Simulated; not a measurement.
# NbRu: response to strain

NbRu is deformed so: equal xx and yy strain of +1 %. What stress and forces result, by LAPW, PAW and all-electron datasets made for the crystal?

Program: an electronic-structure code. Level of theory: DFT PBEsol, scalar-relativistic. These are calculated values, not measurements.

## (1) The system as given

It takes space group P4/mmm (No. 123, tetragonal). The conventional cell has a = 3.000 Å, b = 3.000 Å, c = 3.380 Å, α = 90.00°, β = 90.00°, γ = 90.00°. Nb (site symmetry 4/mmm) has 8 Ru at 2.71 Å and 4 Nb at 3.00 Å as nearest neighbours. Ru (site symmetry 4/mmm) has 8 Nb at 2.71 Å and 4 Ru at 3.00 Å as nearest neighbours.

Coordinates:

```
CELL_PARAMETERS angstrom
3.00000 0.00000 0.00000
0.00000 3.00000 0.00000
0.00000 0.00000 3.38000
ATOMIC_POSITIONS crystal
Nb 0.00000 0.00000 0.00000
Ru 0.50000 0.50000 0.50000
```

Atoms are numbered in the order of the input: Nb1, Ru2.

## (2) After the deformation

Space group P4/mmm before, P4/mmm after.

## (3) Full-potential LAPW

File input.yaml:

```yaml
crystal:
  lattice:
    - [3.03, 0.0, 0.0]
    - [0.0, 3.03, 0.0]
    - [0.0, 0.0, 3.38]
  atoms:
    - { symbol: Nb, position: [0.0, 0.0, 0.0] }
    - { symbol: Ru, position: [0.5, 0.5, 0.5] }
kpoints:
  mp_grid: { grid: [11, 11, 10] }
  band_path:
    path:
      - [0.0, 0.0, 0.0]
      - [0.0, 0.5, 0.0]
      - [0.5, 0.5, 0.0]
      - [0.0, 0.0, 0.0]
      - [0.0, 0.0, 0.5]
      - [0.0, 0.5, 0.5]
      - [0.5, 0.5, 0.5]
      - [0.0, 0.0, 0.5]
      - [0.0, 0.5, 0.0]
    npoints: 5
scf:
  occupations: { method: fermi_dirac, width: 0.05 }
hamiltonian:
  xc: pbesol
  pseudopotentials: { kind: all_electron, lapw: { basis_error: 0.0005 } }
output:
  forces: true
  stress: true
  eigenvalues: true
```

On the command line:

```sh
$ dft run input.yaml --threads 1 --pin off --max-ram 3072MiB --backend cpu --events-out ev --progress --plain --runs-dir out
```

The program printed:

```text
LAPW: plane waves up to 8.441 Å⁻¹, error target 5.0e-4 eV per atom; small_component_spin mean_spin; Nb in spheres of 1.338 Å, 31 of its electrons in bands, Dirac shells []; Ru in spheres of 1.391 Å, 26 of its electrons in bands, Dirac shells []
Engine: dft
Pseudopotentials: kind: all_electron
Pseudopotential: Nb, LAPW, valence charge 31, Koelling and Harmon's equation, gaussian nucleus
Pseudopotential: Ru, LAPW, valence charge 26, Koelling and Harmon's equation, gaussian nucleus
Functional definition: PBEsol
  exchange = pbesol_x
  correlation = pbesol_c
Crystal: 2 atoms, lattice volume = 31.031 Å³
Basis set: ecut = 271.4496492606576 eV, 305 PW (Γ), exchange–correlation at level 2
Bands: 35, of which v1, the nominal top of the filled ones, is band 29 counted from 1 (28 counted from 0)
Symmetry: 16 space group operations
Space group: P4/mmm (ITA 123), of the structure as read, at distance tolerance 3.1e-5 Å
k-points: 126 of 1210
Non-local potential: Nb, projectors of the file, none
Non-local potential: Ru, projectors of the file, none
Initial density: superposition of atomic densities (chi_scale 0.1, normalization cell, long waves kept (reshape's long-wave potential 0.00 eV rms))
Initial wavefunctions: plane waves of lowest kinetic energy (no species holds an atomic orbital)
Functional: x = pbesol(κ = 0.804, μ = 0.12345679012345678), c = pbesol(β = 0.046)
iter 1 solved again at ethr=1.56e-3 eV; its pass at ethr=1.00e-1 eV (dr2=8.87e-1 eV) is discarded
SCF iter   1: F=—  HF=-227123.470391 eV  |F-HF|=—  |Δ(HF+E_count)|=         —  Δρ=5.44e-2  dr2=8.88e-1  ethr=1.56e-3  ⟨swp⟩=2.1  Hψ=27148  notcnv=0
preconditioner: auto → Kerker (q_TF=auto, 3.019 Å⁻¹)  [metal: Δε(μ)=0.003 eV  Ē_g=7.693 eV  σ=0.050 eV  W_gap=0.01  n_scr=18 (ndim 8)  ℏωp=24.0 eV  f_vac=0.000  D(μ)=2.45/eV (n_scr^D=28)]
SCF iter   2: F=—  HF=-227122.484529 eV  |F-HF|=—  |Δ(HF+E_count)|=   9.86e-1  Δρ=4.16e-2  dr2=9.98e-1  ethr=1.56e-3  ⟨swp⟩=2.0  Hψ=13068  notcnv=0
SCF iter   3: F=—  HF=-227122.646991 eV  |F-HF|=—  |Δ(HF+E_count)|=   1.62e-1  Δρ=4.25e-2  dr2=8.44e-1  ethr=1.56e-3  ⟨swp⟩=2.0  Hψ=11978  notcnv=0  recentre
SCF iter   4: F=—  HF=-227122.286584 eV  |F-HF|=—  |Δ(HF+E_count)|=   3.60e-1  Δρ=1.67e-2  dr2=1.48e-1  ethr=1.48e-3  ⟨swp⟩=2.0  Hψ=11970  notcnv=0
iter 5 solved again at ethr=6.82e-6 eV; its pass at ethr=2.60e-4 eV (dr2=3.89e-3 eV) is discarded
SCF iter   5: F=—  HF=-227122.271431 eV  |F-HF|=—  |Δ(HF+E_count)|=         —  Δρ=4.13e-3  dr2=3.89e-3  ethr=6.82e-6  ⟨swp⟩=2.0  Hψ=22126  notcnv=0
the basis was enlarged: its passes take 517.8 KiB over the memory plan, 1 of 1 planned eigensolver slots
SCF iter   6: F=—  HF=-227122.271262 eV  |F-HF|=—  |Δ(HF+E_count)|=   1.69e-4  Δρ=1.52e-3  dr2=1.16e-3  ethr=6.82e-6  ⟨swp⟩=2.0  Hψ=12999  notcnv=0
SCF iter   7: F=—  HF=-227122.271246 eV  |F-HF|=—  |Δ(HF+E_count)|=   1.53e-5  Δρ=1.12e-3  dr2=7.92e-4  ethr=2.03e-6  ⟨swp⟩=2.0  Hψ=12996  notcnv=0
SCF iter   8: F=—  HF=-227122.271112 eV  |F-HF|=—  |Δ(HF+E_count)|=   1.35e-4  Δρ=3.64e-4  dr2=7.88e-5  ethr=1.39e-6  ⟨swp⟩=2.0  Hψ=12996  notcnv=0
SCF iter   9: F=—  HF=-227122.271097 eV  |F-HF|=—  |Δ(HF+E_count)|=   1.45e-5  Δρ=4.06e-5  dr2=4.68e-7  ethr=1.38e-7  ⟨swp⟩=2.0  Hψ=12996  notcnv=0
SCF iter  10: F=—  HF=-227122.271097 eV  |F-HF|=—  |Δ(HF+E_count)|=   6.75e-8  Δρ=2.63e-5  dr2=4.25e-7  ethr=8.21e-10  ⟨swp⟩=2.0  Hψ=12996  notcnv=0
SCF iter  11: F=-227122.271097 eV  HF=-227122.271097 eV  |F-HF|=3.73e-9  |Δ(HF+E_count)|=   7.42e-8  Δρ=6.02e-6  dr2=1.32e-8  ethr=7.46e-10  ⟨swp⟩=2.0  Hψ=12996  notcnv=0
SCF 1 converged in 11 iterations: F = -227122.271097 eV  dr2 = 1.32e-8
NSCF: frozen V_eff on 41 k-points
SCF converged after 11 iterations
Free energy (F): -227122.271097 eV
Harris-Foulkes:  -227122.271097 eV  (|F-HF|=3.73e-9)
Internal energy: -227122.248220 eV  (E = F + TS)
E sigma→0 (E₀):  -227122.259659 eV
Entropy (-TS):   -0.022877 eV (-11.439 meV/atom)
Fermi energy:    23.330697 eV
--- Per-component energies (eV) ---
  E_band       = -6970.010634
  E_kinetic    = 235609.941063
  E_xc         = -6761.123812
  E_electrostatic = -455971.065472  (all electrons and nuclei)
  E_smearing   = -0.022877  (= −TS)
  E_closure    = 0.000000  (closes the sum)
  E_atoms      = -227100.850426  (free atoms, spherical and without spin; not in F)
  Σ components = -227122.271097   (vs F -227122.271097, Δ=0.00e0)
  Basis errors (estimates in eV, not in F): energy 1.2e-4 per atom: plane waves 9.5e-5 (4.9e-5 summed), levels above the bands 1.9e-87, relativity 2.1e-8, radial functions 2.2e-5, core shells 3.3e-7; eigenvalues (radial functions only) 1.8e-6; not estimated: angular momenta, meshes, grids; target (lapw.basis_error) 5.0e-4; muffin-tin radii Nb 1.338 Å, Ru 1.391 Å
--- Forces (eV/Å), atoms counted from 1 ---
  atom   1  Nb     0.00000000     0.00000000     0.00000000
  atom   2  Ru     0.00000000    -0.00000000    -0.00000000
  max |Σ_I F_I| component: 5.82e-30 eV/Å
--- Stress (GPa, compression-positive) ---
       -0.573313      -0.000000       0.000000
       -0.000000      -0.573313      -0.000000
        0.000000      -0.000000      -0.739323
  P = ⅓ Tr σ = -0.6286 GPa (-6.286 kbar)
--- Band table (eV; the first three rows and the last of 126) ---
  k-point 0: bands = ["-411.8412", "-319.9796", "-319.9796", "-319.9785", "-246.3465", "-246.3364", "-246.3133", "-246.3133", "-246.2892", "-169.8495", "-169.8449", "-169.8415", "-169.8354", "-169.8354", "-49.4481", "-31.9094", "-19.4855", "-19.4143", "-19.4143", "-7.8987", "-7.7242", "-7.7242", "15.8371", "17.5174", "17.7447", "20.9951", "20.9951", "21.9114", "23.6145", "24.9590", "27.0420", "27.2299", "27.2299", "30.2372", "33.0773"]
  k-point 1: bands = ["-411.8412", "-319.9796", "-319.9796", "-319.9785", "-246.3465", "-246.3364", "-246.3133", "-246.3133", "-246.2892", "-169.8495", "-169.8449", "-169.8415", "-169.8354", "-169.8354", "-49.4477", "-31.9088", "-19.4881", "-19.4134", "-19.4134", "-7.9235", "-7.7252", "-7.7252", "16.0277", "17.6582", "17.8377", "21.0301", "21.0301", "21.9654", "23.3928", "24.9377", "26.7903", "26.7903", "26.9319", "29.7192", "33.7245"]
  k-point 2: bands = ["-411.8412", "-319.9796", "-319.9796", "-319.9785", "-246.3465", "-246.3364", "-246.3133", "-246.3133", "-246.2892", "-169.8495", "-169.8449", "-169.8415", "-169.8354", "-169.8354", "-49.4469", "-31.9074", "-19.4948", "-19.4111", "-19.4111", "-7.9881", "-7.7278", "-7.7278", "16.5717", "18.0442", "18.1121", "21.1387", "21.1387", "22.1169", "22.8015", "24.8297", "25.8559", "25.8559", "26.6369", "28.5302", "35.2726"]
  k-point 125: bands = ["-411.8412", "-319.9796", "-319.9796", "-319.9785", "-246.3465", "-246.3364", "-246.3133", "-246.3133", "-246.2892", "-169.8495", "-169.8449", "-169.8415", "-169.8354", "-169.8354", "-49.4192", "-31.7895", "-19.5594", "-19.5587", "-19.4962", "-8.2332", "-8.2311", "-8.0267", "19.6805", "19.8722", "20.1742", "20.4357", "20.7137", "20.7615", "23.0479", "23.8313", "26.4299", "27.4154", "31.1919", "32.8653", "33.4914"]
```

Wall time 46 s (1 thread of Arm Neoverse V2, shared host); peak memory 0.6 GiB.

This run gives: pressure -0.63 GPa; no gap.

## (4) Frozen-core PAW

File input.yaml:

```yaml
crystal:
  lattice:
    - [3.03, 0.0, 0.0]
    - [0.0, 3.03, 0.0]
    - [0.0, 0.0, 3.38]
  atoms:
    - { symbol: Nb, position: [0.0, 0.0, 0.0] }
    - { symbol: Ru, position: [0.5, 0.5, 0.5] }
kpoints:
  mp_grid: { grid: [11, 11, 10] }
scf:
  occupations: { method: fermi_dirac, width: 0.05 }
hamiltonian:
  xc: pbesol
  pseudopotentials: { kind: paw }
output:
  forces: true
  stress: true
  eigenvalues: true
  efg: { contact_densities: true }
```

On the command line:

```sh
$ dft run input.yaml --threads 1 --pin off --max-ram 3072MiB --backend cpu --events-out ev --progress --plain --runs-dir out
```

The program printed:

```text
Nb, Ru: output.efg is read without spin–orbit coupling, which moves field gradients at and beside such atoms by some per cent and up to a factor of two; PAW files take it under magnetization.noncollinear and magnetization.spin_orbit
Engine: dft
Pseudopotentials: kind: paw
Pseudopotential: Nb, paw, valence charge 13, recommended cutoff 420 eV (normal)
Pseudopotential: Ru, paw, valence charge 16, recommended cutoff 420 eV (normal)
Functional definition: PBEsol
  exchange = pbesol_x
  correlation = pbesol_c
Crystal: 2 atoms, lattice volume = 31.031 Å³
Basis set: ecut = 420 eV, 595 PW (Γ), exchange–correlation on 48×48×48 points (8 copies of the dense FFT grid, shifted against one another)
Bands: 19, of which v1, the nominal top of the filled ones, is band 15 counted from 1 (14 counted from 0)
Symmetry: 16 space group operations
Space group: P4/mmm (ITA 123), of the structure as read, at distance tolerance 3.1e-5 Å
k-points: 126 of 1210
Non-local potential: Nb, projectors of the file, l = 0: 3, l = 1: 2, l = 2: 2, l = 3: 1
Non-local potential: Ru, projectors of the file, l = 0: 3, l = 1: 2, l = 2: 2, l = 3: 1
PAW form: soft (Blöchl's): semilocal exchange-correlation on the pseudo side does not see the compensation charge
PAW frozen core: Nb, regenerated for the run's functional, and the local potential with it (the file was generated under x = pbe(κ = 0.804, μ = 0.2195149727645171), c = pbe(β = 0.06672455060314922))
PAW frozen core: Ru, regenerated for the run's functional, and the local potential with it (the file was generated under x = pbe(κ = 0.804, μ = 0.2195149727645171), c = pbe(β = 0.06672455060314922))
PAW one-centre angular grid: Nb, 590 points (default); XC on 64 Gauss nodes
PAW one-centre angular grid: Ru, 590 points (default); XC on 64 Gauss nodes
Initial density: superposition of atomic densities (neutral atoms: chi_scale 0, normalization atom), corrected by the library's trained network
Initial wavefunctions: pseudopotential atomic-orbital guess
Functional: x = pbesol(κ = 0.804, μ = 0.12345679012345678), c = pbesol(β = 0.046)
SCF iter   1: F=—  HF=-10312.305452 eV  |F-HF|=—  |Δ(HF+E_count)|=         —  Δρ=6.08e-3  dr2=8.24e-3  ethr=1.77e-3  ⟨swp⟩=5.0  Hψ=9894  notcnv=0
preconditioner: auto → none  [metal: Δε(μ)=0.018 eV  Ē_g=5.190 eV  σ=0.050 eV  W_gap=0.09  n_scr=6 (ndim 8)  ℏωp=24.0 eV  f_vac=0.000  D(μ)=2.82/eV (n_scr^D=28)  sad-step TF]
SCF iter   2: F=—  HF=-10312.304470 eV  |F-HF|=—  |Δ(HF+E_count)|=   9.82e-4  Δρ=3.17e-3  dr2=2.34e-3  ethr=2.84e-5  ⟨swp⟩=2.1  Hψ=5077  notcnv=0
SCF iter   3: F=—  HF=-10312.303703 eV  |F-HF|=—  |Δ(HF+E_count)|=   7.68e-4  Δρ=4.56e-4  dr2=6.39e-5  ethr=8.07e-6  ⟨swp⟩=2.8  Hψ=4142  notcnv=0
SCF iter   4: F=—  HF=-10312.303710 eV  |F-HF|=—  |Δ(HF+E_count)|=   7.01e-6  Δρ=1.93e-4  dr2=1.02e-5  ethr=2.20e-7  ⟨swp⟩=2.1  Hψ=2947  notcnv=0
SCF iter   5: F=—  HF=-10312.303708 eV  |F-HF|=—  |Δ(HF+E_count)|=   2.06e-6  Δρ=2.88e-5  dr2=2.11e-7  ethr=3.52e-8  ⟨swp⟩=2.3  Hψ=3733  notcnv=0
SCF iter   6: F=-10312.303708 eV  HF=-10312.303708 eV  |F-HF|=3.75e-10  |Δ(HF+E_count)|=   2.84e-8  Δρ=4.75e-6  dr2=3.78e-9  ethr=3.45e-10  ⟨swp⟩=4.1  Hψ=8389  notcnv=0
SCF 1 converged in 6 iterations: F = -10312.303708 eV  dr2 = 3.78e-9
SCF converged after 6 iterations
Free energy (F): -10312.303708 eV
Harris-Foulkes:  -10312.303708 eV  (|F-HF|=3.75e-10)
Internal energy: -10312.280825 eV  (E = F + TS)
E sigma→0 (E₀):  -10312.292266 eV
Entropy (-TS):   -0.022883 eV (-11.441 meV/atom)
Fermi energy:    21.095959 eV
--- Per-component energies (eV) ---
  E_band       = -129.715404
  E_kinetic    = 910.987662
  E_local      = -2039.149938  (includes V_loc(G=0)·N_el)
  E_nonlocal   = 465.692497
  E_hartree    = 658.310684
  E_xc         = -364.729275
  E_vxc        = -452.173842  (∫ρ·V_xc dr)
  E_paw        = -6417.318763  (= ΣΔE_a)
  E_vpaw       = -331.693480  (= ΣTr[D̂ρ^β])
  E_aug_tail   = -0.000187  (compensation charges beyond the density's cutoff)
  E_ewald      = -3526.515509
  E_core_change = 0.442005  (= ΣΔE_core)
  E_smearing   = -0.022883  (= −TS)
  E_closure    = -0.000000  (closes the sum)
  Σ components = -10312.303708   (vs F -10312.303708, Δ=0.00e0)
--- Forces (eV/Å), atoms counted from 1 ---
  atom   1  Nb    -0.00000000     0.00000000     0.00000000
  atom   2  Ru     0.00000000    -0.00000000    -0.00000000
  max |Σ_I F_I| component: 1.10e-28 eV/Å
--- Stress (GPa, compression-positive) ---
       -0.566369      -0.000000       0.000000
       -0.000000      -0.566369      -0.000000
        0.000000      -0.000000      -0.705656
  P = ⅓ Tr σ = -0.6128 GPa (-6.128 kbar)
--- PAW observables at the nuclei: V_zz in 10²¹ V/m², potentials from the cell's mean, atoms counted from 1 ---
  atom   1  Nb V_zz =    -0.023063   η = 0.0000   by run symmetry: allowed
            electrostatic potential = -6147.442729 V   contact ρ = 540053.503477 e/Å³
  atom   2  Ru V_zz =    +3.365579   η = 0.0000   by run symmetry: allowed
            electrostatic potential = -6803.114134 V   contact ρ = 718385.871166 e/Å³
--- Band table (eV; the first three rows and the last of 126) ---
  k-point 0: bands = ["-51.6911", "-34.1448", "-21.7279", "-21.6567", "-21.6567", "-10.1363", "-9.9618", "-9.9618", "13.6040", "15.2837", "15.5111", "18.7602", "18.7602", "19.6763", "21.3777", "22.7221", "24.8049", "24.9928", "24.9928"]
  k-point 1: bands = ["-51.6908", "-34.1443", "-21.7305", "-21.6558", "-21.6558", "-10.1611", "-9.9629", "-9.9629", "13.7946", "15.4245", "15.6042", "18.7953", "18.7953", "19.7303", "21.1564", "22.7010", "24.5539", "24.5539", "24.6950"]
  k-point 2: bands = ["-51.6900", "-34.1428", "-21.7373", "-21.6534", "-21.6534", "-10.2256", "-9.9656", "-9.9656", "14.3387", "15.8105", "15.8786", "18.9042", "18.9042", "19.8820", "20.5660", "22.5934", "23.6207", "23.6207", "24.4006"]
  k-point 125: bands = ["-51.6623", "-34.0248", "-21.8016", "-21.8009", "-21.7387", "-10.4708", "-10.4686", "-10.2643", "17.4472", "17.6388", "17.9408", "18.2022", "18.4805", "18.5283", "20.8125", "21.5956", "24.1940", "25.1791", "28.9584"]
```

Wall time 4.6 s (1 thread of Arm Neoverse V2, shared host); peak memory 0.39 GiB.

Read from it: pressure -0.61 GPa; no gap; Vzz Nb1 -0.02 (η = 0.00), Ru2 3.37 (η = 0.00) (10²¹ V/m²).

(Continued in part 2 of 2.)
